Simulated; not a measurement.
# Li2Se: symmetry broken, then relaxed, part 4 of 4

Aim: for Li2Se, break the symmetry and see whether a relaxation comes back and disturb the structure and relax it again.

DFT PBE, scalar-relativistic, plane waves, PAW. Earlier steps stand in the parts before.

### Step 12. Relaxation of the disturbed structure

Input file input.yaml:

```yaml
crystal:
  lattice:
    - [0.114614104, 2.9987981384, 2.9927287473]
    - [3.040361811, 0.1437926476, 2.9635502037]
    - [3.1776215087, 3.1068792925, 0.0065329499]
  atoms:
    - { symbol: Li, position: [0.2480504694, 0.2531453352, 0.2506288998] }
    - { symbol: Li, position: [0.7533007617, 0.7474348779, 0.7490063529] }
    - { symbol: Se, position: [-0.0013512311, -0.0005802132, 0.0003647473] }
basis:
  ecutwfc: 420
kpoints:
  mp_grid: { grid: [6, 6, 6] }
hamiltonian:
  xc: pbe
scf:
  occupations: { method: gaussian, width: 0.05 }
output:
  forces: true
  stress: true
  eigenvalues: true
relax:
  adjacent_minimum: "off"
  f_tol: 0.01
  max_steps: 80
  cell: { stress_tol: 0.1 }
```

Started as:

```sh
> dft run input.yaml --threads 1 --pin off --max-ram 2560MiB --backend cpu --events-out ev --progress --plain --runs-dir out
```

Standard output:

```text
Warning: RAYON_NUM_THREADS=1 ignored (pool sized by the plan → 1); use --threads N
Engine: dft, aarch64-unknown-linux-gnu
Pseudopotentials: kind: paw
Pseudopotential: Li, paw, valence charge 3, recommended cutoff 420 eV (normal), Li.paw
Pseudopotential: Se, paw, valence charge 16, recommended cutoff 420 eV (normal), Se.paw
Functional definition: PBE
  parameter kappa = 0.804
  parameter beta = 0.06672455060314922
  exchange = pbe_x(kappa = kappa, mu = beta*pi^2/3)
  correlation = pbe_c(beta = beta)
Crystal: 3 atoms, lattice volume = 54.027 Å³
Basis set: ecut = 420 eV, 1031 PW (Γ), exchange–correlation on 60×60×60 points (8 copies of the dense FFT grid, shifted against one another)
Bands: 15, of which v1, the nominal top of the filled ones, is band 11 counted from 1 (10 counted from 0)
Symmetry: 1 space group operations
Space group: P1 (ITA 1), of the structure as read, at distance tolerance 3.8e-5 Å
k-points: 112 of 216 (time reversal used)
Non-local potential: Li, projectors of the file, l = 0: 3, l = 1: 2, l = 2: 1
Non-local potential: Se, projectors of the file, l = 0: 2, l = 1: 2, l = 2: 3, l = 3: 1
PAW form: soft (Blöchl's): semilocal exchange-correlation on the pseudo side does not see the compensation charge
PAW one-centre angular grid: Li, 110 points (default); XC on 64 Gauss nodes
PAW one-centre angular grid: Se, 590 points (default); XC on 64 Gauss nodes
Initial density: superposition of atomic densities (neutral atoms: chi_scale 0, normalization atom), corrected by the library's trained network
Initial wavefunctions: pseudopotential atomic-orbital guess
Functional: x = pbe(κ = 0.804, μ = 0.2195149727645171), c = pbe(β = 0.06672455060314922)
SCF iter   1: F=—  HF=-5882.224163 eV  |F-HF|=—  |Δ(HF+E_count)|=         —  Δρ=4.69e-4  dr2=1.26e-4  ethr=1.77e-3  ⟨swp⟩=5.6  Hψ=7689  notcnv=0
preconditioner: auto → none  [insulator: Δε(μ)=2.812 eV  Ē_g=10.389 eV  σ=0.050 eV  W_gap=1.00  n_scr=14 (ndim 8)  ℏωp=14.3 eV  f_vac=0.047  D(μ)=0.00/eV (n_scr^D=0)  ε∞_Penn≈2.9]
SCF iter   2: F=—  HF=-5882.224137 eV  |F-HF|=—  |Δ(HF+E_count)|=   2.60e-5  Δρ=3.63e-4  dr2=1.13e-4  ethr=5.72e-7  ⟨swp⟩=2.0  Hψ=3808  notcnv=0
SCF iter   3: F=—  HF=-5882.224103 eV  |F-HF|=—  |Δ(HF+E_count)|=   3.40e-5  Δρ=1.69e-4  dr2=2.01e-5  ethr=5.16e-7  ⟨swp⟩=3.0  Hψ=2897  notcnv=0
SCF iter   4: F=—  HF=-5882.224116 eV  |F-HF|=—  |Δ(HF+E_count)|=   1.28e-5  Δρ=6.14e-5  dr2=3.06e-6  ethr=9.15e-8  ⟨swp⟩=2.0  Hψ=2912  notcnv=0
SCF iter   5: F=—  HF=-5882.224115 eV  |F-HF|=—  |Δ(HF+E_count)|=   9.12e-7  Δρ=2.89e-5  dr2=6.78e-7  ethr=1.39e-8  ⟨swp⟩=2.3  Hψ=2098  notcnv=0
SCF iter   6: F=—  HF=-5882.224115 eV  |F-HF|=—  |Δ(HF+E_count)|=   2.77e-7  Δρ=1.11e-5  dr2=1.02e-7  ethr=3.08e-9  ⟨swp⟩=2.3  Hψ=2378  notcnv=0
SCF iter   7: F=-5882.224115 eV  HF=-5882.224115 eV  |F-HF|=6.97e-9  |Δ(HF+E_count)|=   4.57e-8  Δρ=2.74e-6  dr2=6.16e-9  ethr=4.55e-10  ⟨swp⟩=4.0  Hψ=5557  notcnv=0
SCF 1 converged in 7 iterations: F = -5882.224115 eV  dr2 = 6.16e-9
relax step   1: F+E_penalty+E_count = -5882.22411457 eV  Δ(F+E_penalty+E_count) = +0.000e0 eV  max|allowed force component| = 1.118e-1 eV/Å  Δτ_max = 0.0000 Å  P = +0.369 GPa  Ω = 54.027 Å³  (7 SCF iters, dr2 threshold 1.00e-7 eV, accepted)
Crystal: 3 atoms, lattice volume = 54.034 Å³
Basis set: ecut = 420 eV, 1047 PW (Γ), exchange–correlation on 60×60×60 points (8 copies of the dense FFT grid, shifted against one another)
Initial density: handed on by an earlier stage of this run
Initial wavefunctions: those handed on with the density
iter 1 solved again at ethr=1.08e-5 eV; its pass at ethr=3.10e-3 eV (dr2=2.37e-3 eV) is discarded
SCF iter   1: F=—  HF=-5882.259716 eV  |F-HF|=—  |Δ(HF+E_count)|=         —  Δρ=2.49e-3  dr2=2.51e-3  ethr=1.08e-5  ⟨swp⟩=2.1  Hψ=12685  notcnv=0
preconditioner: auto → none  [insulator: Δε(μ)=2.953 eV  Ē_g=10.398 eV  σ=0.050 eV  W_gap=1.00  n_scr=14 (ndim 8)  ℏωp=14.3 eV  f_vac=0.047  D(μ)=0.00/eV (n_scr^D=0)  ε∞_Penn≈2.9]
SCF iter   2: F=—  HF=-5882.259681 eV  |F-HF|=—  |Δ(HF+E_count)|=   3.50e-5  Δρ=1.22e-3  dr2=4.92e-4  ethr=1.08e-5  ⟨swp⟩=1.0  Hψ=1684  notcnv=0
SCF iter   3: F=—  HF=-5882.259851 eV  |F-HF|=—  |Δ(HF+E_count)|=   1.69e-4  Δρ=1.88e-4  dr2=1.20e-5  ethr=2.24e-6  ⟨swp⟩=2.0  Hψ=2282  notcnv=0
SCF iter   4: F=—  HF=-5882.259856 eV  |F-HF|=—  |Δ(HF+E_count)|=   5.71e-6  Δρ=6.85e-5  dr2=4.12e-6  ethr=5.46e-8  ⟨swp⟩=2.0  Hψ=2912  notcnv=0
SCF iter   5: F=—  HF=-5882.259854 eV  |F-HF|=—  |Δ(HF+E_count)|=   2.17e-6  Δρ=2.72e-5  dr2=5.14e-7  ethr=1.87e-8  ⟨swp⟩=2.0  Hψ=2912  notcnv=0
SCF iter   6: F=-5882.259854 eV  HF=-5882.259854 eV  |F-HF|=7.02e-10  |Δ(HF+E_count)|=   2.34e-7  Δρ=3.05e-6  dr2=3.54e-9  ethr=1.36e-9  ⟨swp⟩=6.7  Hψ=8356  notcnv=0
SCF 2 converged in 6 iterations: F = -5882.259854 eV  dr2 = 3.54e-9
relax step   2: F+E_penalty+E_count = -5882.25985406 eV  Δ(F+E_penalty+E_count) = -3.574e-2 eV  max|allowed force component| = 1.028e-1 eV/Å  Δτ_max = 0.0295 Å  P = +0.149 GPa  Ω = 54.034 Å³  energy of the carried Pulay correction = -1.634e-7 eV  (6 SCF iters, dr2 threshold 3.00e-7 eV, accepted)
Crystal: 3 atoms, lattice volume = 53.977 Å³
Basis set: ecut = 420 eV, 1067 PW (Γ), exchange–correlation on 60×60×60 points (8 copies of the dense FFT grid, shifted against one another)
iter 1 solved again at ethr=3.74e-5 eV; its pass at ethr=3.10e-3 eV (dr2=8.23e-3 eV) is discarded
SCF iter   1: F=—  HF=-5882.264848 eV  |F-HF|=—  |Δ(HF+E_count)|=         —  Δρ=3.77e-3  dr2=8.31e-3  ethr=3.74e-5  ⟨swp⟩=1.9  Hψ=12147  notcnv=0
preconditioner: auto → none  [insulator: Δε(μ)=2.880 eV  Ē_g=10.401 eV  σ=0.050 eV  W_gap=1.00  n_scr=14 (ndim 8)  ℏωp=14.3 eV  f_vac=0.047  D(μ)=0.00/eV (n_scr^D=0)  ε∞_Penn≈2.9]
SCF iter   2: F=—  HF=-5882.262469 eV  |F-HF|=—  |Δ(HF+E_count)|=   2.38e-3  Δρ=1.54e-3  dr2=1.10e-3  ethr=3.74e-5  ⟨swp⟩=2.5  Hψ=2543  notcnv=0
SCF iter   3: F=—  HF=-5882.262296 eV  |F-HF|=—  |Δ(HF+E_count)|=   1.74e-4  Δρ=1.92e-4  dr2=8.04e-6  ethr=5.00e-6  ⟨swp⟩=2.1  Hψ=2276  notcnv=0
SCF iter   4: F=—  HF=-5882.262306 eV  |F-HF|=—  |Δ(HF+E_count)|=   1.07e-5  Δρ=4.83e-5  dr2=1.58e-6  ethr=1.36e-9  ⟨swp⟩=9.7  Hψ=11508  notcnv=0
SCF iter   5: F=-5882.262305 eV  HF=-5882.262305 eV  |F-HF|=2.36e-8  |Δ(HF+E_count)|=   9.97e-7  Δρ=9.85e-6  dr2=3.81e-8  ethr=1.36e-9  ⟨swp⟩=4.2  Hψ=8813  notcnv=0
SCF 3 converged in 5 iterations: F = -5882.262305 eV  dr2 = 3.81e-8
relax step   3: F+E_penalty+E_count = -5882.26230538 eV  Δ(F+E_penalty+E_count) = -2.451e-3 eV  max|allowed force component| = 1.003e-1 eV/Å  Δτ_max = 0.0597 Å  P = +0.144 GPa  Ω = 53.977 Å³  energy of the carried Pulay correction = +1.145e-6 eV  (5 SCF iters, dr2 threshold 3.00e-7 eV, accepted)
Crystal: 3 atoms, lattice volume = 54.218 Å³
iter 1 solved again at ethr=6.98e-6 eV; its pass at ethr=3.10e-3 eV (dr2=1.54e-3 eV) is discarded
SCF iter   1: F=—  HF=-5882.266045 eV  |F-HF|=—  |Δ(HF+E_count)|=         —  Δρ=1.92e-3  dr2=1.67e-3  ethr=6.98e-6  ⟨swp⟩=2.0  Hψ=11345  notcnv=0
preconditioner: auto → none  [insulator: Δε(μ)=2.969 eV  Ē_g=10.384 eV  σ=0.050 eV  W_gap=1.00  n_scr=14 (ndim 8)  ℏωp=14.3 eV  f_vac=0.049  D(μ)=0.00/eV (n_scr^D=0)  ε∞_Penn≈2.9]
SCF iter   2: F=—  HF=-5882.265736 eV  |F-HF|=—  |Δ(HF+E_count)|=   3.09e-4  Δρ=8.55e-4  dr2=2.61e-4  ethr=6.98e-6  ⟨swp⟩=1.6  Hψ=1908  notcnv=0
SCF iter   3: F=—  HF=-5882.265761 eV  |F-HF|=—  |Δ(HF+E_count)|=   2.49e-5  Δρ=8.82e-5  dr2=2.84e-6  ethr=1.19e-6  ⟨swp⟩=2.0  Hψ=2144  notcnv=0
SCF iter   4: F=-5882.265763 eV  HF=-5882.265763 eV  |F-HF|=1.71e-7  |Δ(HF+E_count)|=   2.32e-6  Δρ=1.79e-5  dr2=2.36e-7  ethr=1.36e-9  ⟨swp⟩=7.4  Hψ=9614  notcnv=0
SCF 4 converged in 4 iterations: F = -5882.265763 eV  dr2 = 2.36e-7
relax step   4: F+E_penalty+E_count = -5882.26576276 eV  Δ(F+E_penalty+E_count) = -3.457e-3 eV  max|allowed force component| = 3.163e-3 eV/Å  Δτ_max = 0.0326 Å  P = -0.025 GPa  Ω = 54.218 Å³  energy of the carried Pulay correction = -4.354e-6 eV  (4 SCF iters, dr2 threshold 3.00e-7 eV, accepted)
Initial wavefunctions: pseudopotential atomic-orbital guess (no wavefunctions were taken with the density)
iter 1 solved again at ethr=4.32e-7 eV; its pass at ethr=3.10e-3 eV (dr2=9.50e-5 eV) is discarded
SCF iter   1: F=—  HF=-5882.262819 eV  |F-HF|=—  |Δ(HF+E_count)|=         —  Δρ=4.91e-4  dr2=3.83e-6  ethr=4.32e-7  ⟨swp⟩=2.0  Hψ=11503  notcnv=0
preconditioner: auto → none  [insulator: Δε(μ)=2.985 eV  Ē_g=10.385 eV  σ=0.050 eV  W_gap=1.00  n_scr=14 (ndim 8)  ℏωp=14.3 eV  f_vac=0.048  D(μ)=0.00/eV (n_scr^D=0)  ε∞_Penn≈2.9]
SCF iter   2: F=—  HF=-5882.265027 eV  |F-HF|=—  |Δ(HF+E_count)|=   2.21e-3  Δρ=2.46e-4  dr2=1.18e-6  ethr=1.74e-8  ⟨swp⟩=2.2  Hψ=2187  notcnv=0
SCF iter   3: F=—  HF=-5882.265604 eV  |F-HF|=—  |Δ(HF+E_count)|=   5.77e-4  Δρ=1.11e-4  dr2=1.83e-7  ethr=5.38e-9  ⟨swp⟩=2.0  Hψ=2123  notcnv=0
SCF iter   4: F=—  HF=-5882.265727 eV  |F-HF|=—  |Δ(HF+E_count)|=   1.23e-4  Δρ=4.43e-5  dr2=2.90e-8  ethr=8.30e-10  ⟨swp⟩=2.7  Hψ=2915  notcnv=0
SCF iter   5: F=—  HF=-5882.265750 eV  |F-HF|=—  |Δ(HF+E_count)|=   2.24e-5  Δρ=9.74e-6  dr2=1.48e-9  ethr=1.32e-10  ⟨swp⟩=2.0  Hψ=2912  notcnv=0
SCF iter   6: F=—  HF=-5882.265751 eV  |F-HF|=—  |Δ(HF+E_count)|=   1.10e-6  Δρ=1.71e-6  dr2=4.13e-10  ethr=6.72e-12  ⟨swp⟩=2.0  Hψ=2008  notcnv=0
SCF iter   7: F=-5882.265751 eV  HF=-5882.265751 eV  |F-HF|=2.31e-10  |Δ(HF+E_count)|=   3.09e-8  Δρ=2.35e-7  dr2=4.37e-11  ethr=1.00e-12  ⟨swp⟩=4.0  Hψ=5087  notcnv=0
SCF 5 converged in 7 iterations: F = -5882.265751 eV  dr2 = 4.37e-11
relax step   5: F+E_penalty+E_count = -5882.26575084 eV  Δ(F+E_penalty+E_count) = +1.191e-5 eV  max|allowed force component| = 2.961e-3 eV/Å  Δτ_max = 0.0000 Å  P = -0.026 GPa  Ω = 54.218 Å³  stress off target by 3.20e-2 GPa  SCF on the basis re-selected at this cell (its energy is not comparable with the rows above)  (7 SCF iters)
basis re-selected at this cell: Δ(F+E_penalty+E_count) = +1.191e-5 eV, ΔP = -0.001 GPa vs the last step (what re-selecting the basis moved, of the pressure what is left beyond the Pulay correction that the steps carried, after the strain that the cell walked since its last selection, with what the two solves' SCF thresholds leave and, on support functions, any second-order correction that the steps lacked; it is no measure of the basis error at this ecutwfc). This SCF's stress stands 3.20e-2 GPa from its target on what of the cell is left free (relax.cell.stress_tol is 1.00e-1 GPa) and its largest allowed force component is 2.96e-3 eV/Å (relax.f_tol is 1.00e-2 eV/Å): within both
SCF converged after 7 iterations
Free energy (F): -5882.265751 eV
Harris-Foulkes:  -5882.265751 eV  (|F-HF|=2.31e-10)
Internal energy: -5882.265751 eV  (E = F + TS)
E sigma→0 (E₀):  -5882.265751 eV
Fermi energy:    4.885452 eV
--- Per-component energies (eV) ---
  E_band       = -590.397235
  E_kinetic    = 164.153510
  E_local      = -3021.724654  (includes V_loc(G=0)·N_el)
  E_nonlocal   = -662.862360
  E_hartree    = 1431.735337
  E_xc         = -127.105950
  E_vxc        = -127.751400  (∫ρ·V_xc dr)
  E_paw        = -1952.994494  (= ΣΔE_a)
  E_vpaw       = 194.317728  (= ΣTr[D̂ρ^β])
  E_aug_tail   = -0.000440  (compensation charges beyond the density's cutoff)
  E_ewald      = -1713.466699
  E_smearing   = -0.000000  (= −TS)
  E_closure    = 0.000000  (closes the sum)
  Σ components = -5882.265751   (vs F -5882.265751, Δ=0.00e0)
--- Forces (eV/Å), atoms counted from 1 ---
  atom   1  Li    -0.00047949     0.00024104     0.00296136
  atom   2  Li     0.00054145    -0.00018648    -0.00295495
  atom   3  Se    -0.00006112    -0.00005340    -0.00000510
  max |Σ_I F_I| component: 1.32e-6 eV/Å
--- Stress (GPa, compression-positive) ---
       -0.023249      -0.003198       0.003661
       -0.003198      -0.029088      -0.004477
        0.003661      -0.004477      -0.024975
  P = ⅓ Tr σ = -0.0258 GPa (-0.258 kbar)
--- Band table (eV; the first three rows and the last of 112) ---
  k-point 0: bands = ["-42.1910", "-42.1910", "-42.1909", "-42.1869", "-42.1869", "-41.3081", "-41.2844", "-7.9945", "3.3916", "3.3940", "3.3961", "6.7678", "9.0189", "9.0210", "9.0240"]
  k-point 1: bands = ["-42.1913", "-42.1910", "-42.1909", "-42.1869", "-42.1868", "-41.3064", "-41.2857", "-7.9114", "2.3746", "3.2409", "3.2437", "7.4982", "9.3824", "9.3847", "9.6451"]
  k-point 2: bands = ["-42.1917", "-42.1909", "-42.1909", "-42.1869", "-42.1868", "-41.3017", "-41.2894", "-7.7313", "1.0341", "2.9822", "2.9850", "8.2192", "9.5275", "9.5303", "10.8387"]
  k-point 111: bands = ["-42.1920", "-42.1909", "-42.1909", "-42.1869", "-42.1868", "-41.2959", "-41.2947", "-7.6331", "0.4998", "2.8698", "2.8729", "8.4904", "9.3604", "9.3636", "11.3317"]
--- Relaxed structure (4 steps of the walk, 4 accepted, 1 SCFs on fresh bases) ---
  F+E_penalty+E_count = -5882.26575084 eV   max|allowed force component| = 2.961e-3 eV/Å   (the final SCF, on the basis selected at the relaxed cell)
  cell:  # Å, volume = 54.2176 Å³
    - [0.00034032094314966066, 3.0044103927068413, 3.0041560165252013]
    - [3.003695824918651, 0.0007272943131387127, 3.0038028311050624]
    - [3.004383133263729, 3.00476584185794, 5.664858872650794e-6]
  atoms:
    - { symbol: Li, position: [0.2497823443498483, 0.24983557935710365, 0.2502055811423661] }
    - { symbol: Li, position: [0.750217700885403, 0.7501639444831355, 0.7497905978903578] }
    - { symbol: Se, position: [-4.523525119409017e-8, 4.7605976103486125e-7, 3.8209672758097215e-6] }
```

Wall time 49 s (1 thread of Arm Neoverse V1, shared host); peak memory 0.4 GiB.

Step by step:

```csv
step,E - E(step 1) (eV/cell),largest force component (eV/Å),pressure (GPa),volume (Å³)
1,0.0000,0.1118,0.37,54.03
2,-0.0357,0.1028,0.15,54.03
3,-0.0382,0.1003,0.14,53.98
4,-0.0416,0.0032,-0.03,54.22
5,-0.0416,0.0030,-0.03,54.22
```

Step 1 is the start. Step 5 repeats the geometry before it on a plane-wave basis chosen anew for that cell, so its energy need not be comparable with the rows above.

|  | before | after | change |
| --- | --- | --- | --- |
| a (Å) | 4.238 | 4.249 | +0.2 % |
| b (Å) | 4.248 | 4.248 | 0.0 % |
| c (Å) | 4.444 | 4.249 | -4.4 % |
| α (°) | 57.56 | 59.99 | +4.2 % |
| β (°) | 59.00 | 59.99 | +1.7 % |
| γ (°) | 57.59 | 59.99 | +4.2 % |
| volume (Å³/atom) | 18.01 | 18.07 | +0.4 % |
| shortest distance (Å) | 2.498 | 2.601 | +4.1 % |
| space group (0.01 Å) | P1 | Fm-3m | changed |

### Step 13. Outcome

What follows sums up all 4 parts. Changes of volume or cell count from the first structure of part 1.

```
                                                                                              quantity                                                                                                  value
                                       cost of the disturbance (symmetry broken, then relaxed, step 4)                                                                                           3.3 meV/atom
                     end of the relaxation, from the reference (symmetry broken, then relaxed, step 4)                                                                                          +0.0 meV/atom
                                             final space group (symmetry broken, then relaxed, step 4)                                                              Fm-3m (tolerance 0.05 Å; reference Fm-3m)
                                                 volume change (symmetry broken, then relaxed, step 4)                                                                                                -0.00 %
                                      cost of the disturbance (symmetry broken, then relaxed, step 10)                                                                                          13.9 meV/atom
                    end of the relaxation, from the reference (symmetry broken, then relaxed, step 10)                                                                                          +0.0 meV/atom
                                            final space group (symmetry broken, then relaxed, step 10)                                                              Fm-3m (tolerance 0.05 Å; reference Fm-3m)
                                                volume change (symmetry broken, then relaxed, step 10)                                                                                                +0.15 %
step 3, run with ecutrho_ratio 8, mp_grid.grid [2, 2, 2], lower_state_search standard (against step 2)  +106.8 meV/atom; the pressure goes from 0.0 to 1.3 GPa; the gap on the mesh goes from 2.98 to 2.91 eV
                                                      step 7, run with ecutwfc 600 eV (against step 6)                                                                                          -0.2 meV/atom
         step 9, run with occupations.method methfessel_paxton, occupations.width 0.1 (against step 8)                                                                                           0.0 meV/atom
```

**Reading.** Symmetry broken, then relaxed, step 4: it comes back to the reference (within 1.5 meV/atom), so the structure resists this disturbance. Symmetry broken, then relaxed, step 10: it comes back to the reference (within 1.5 meV/atom), so the structure resists this disturbance.
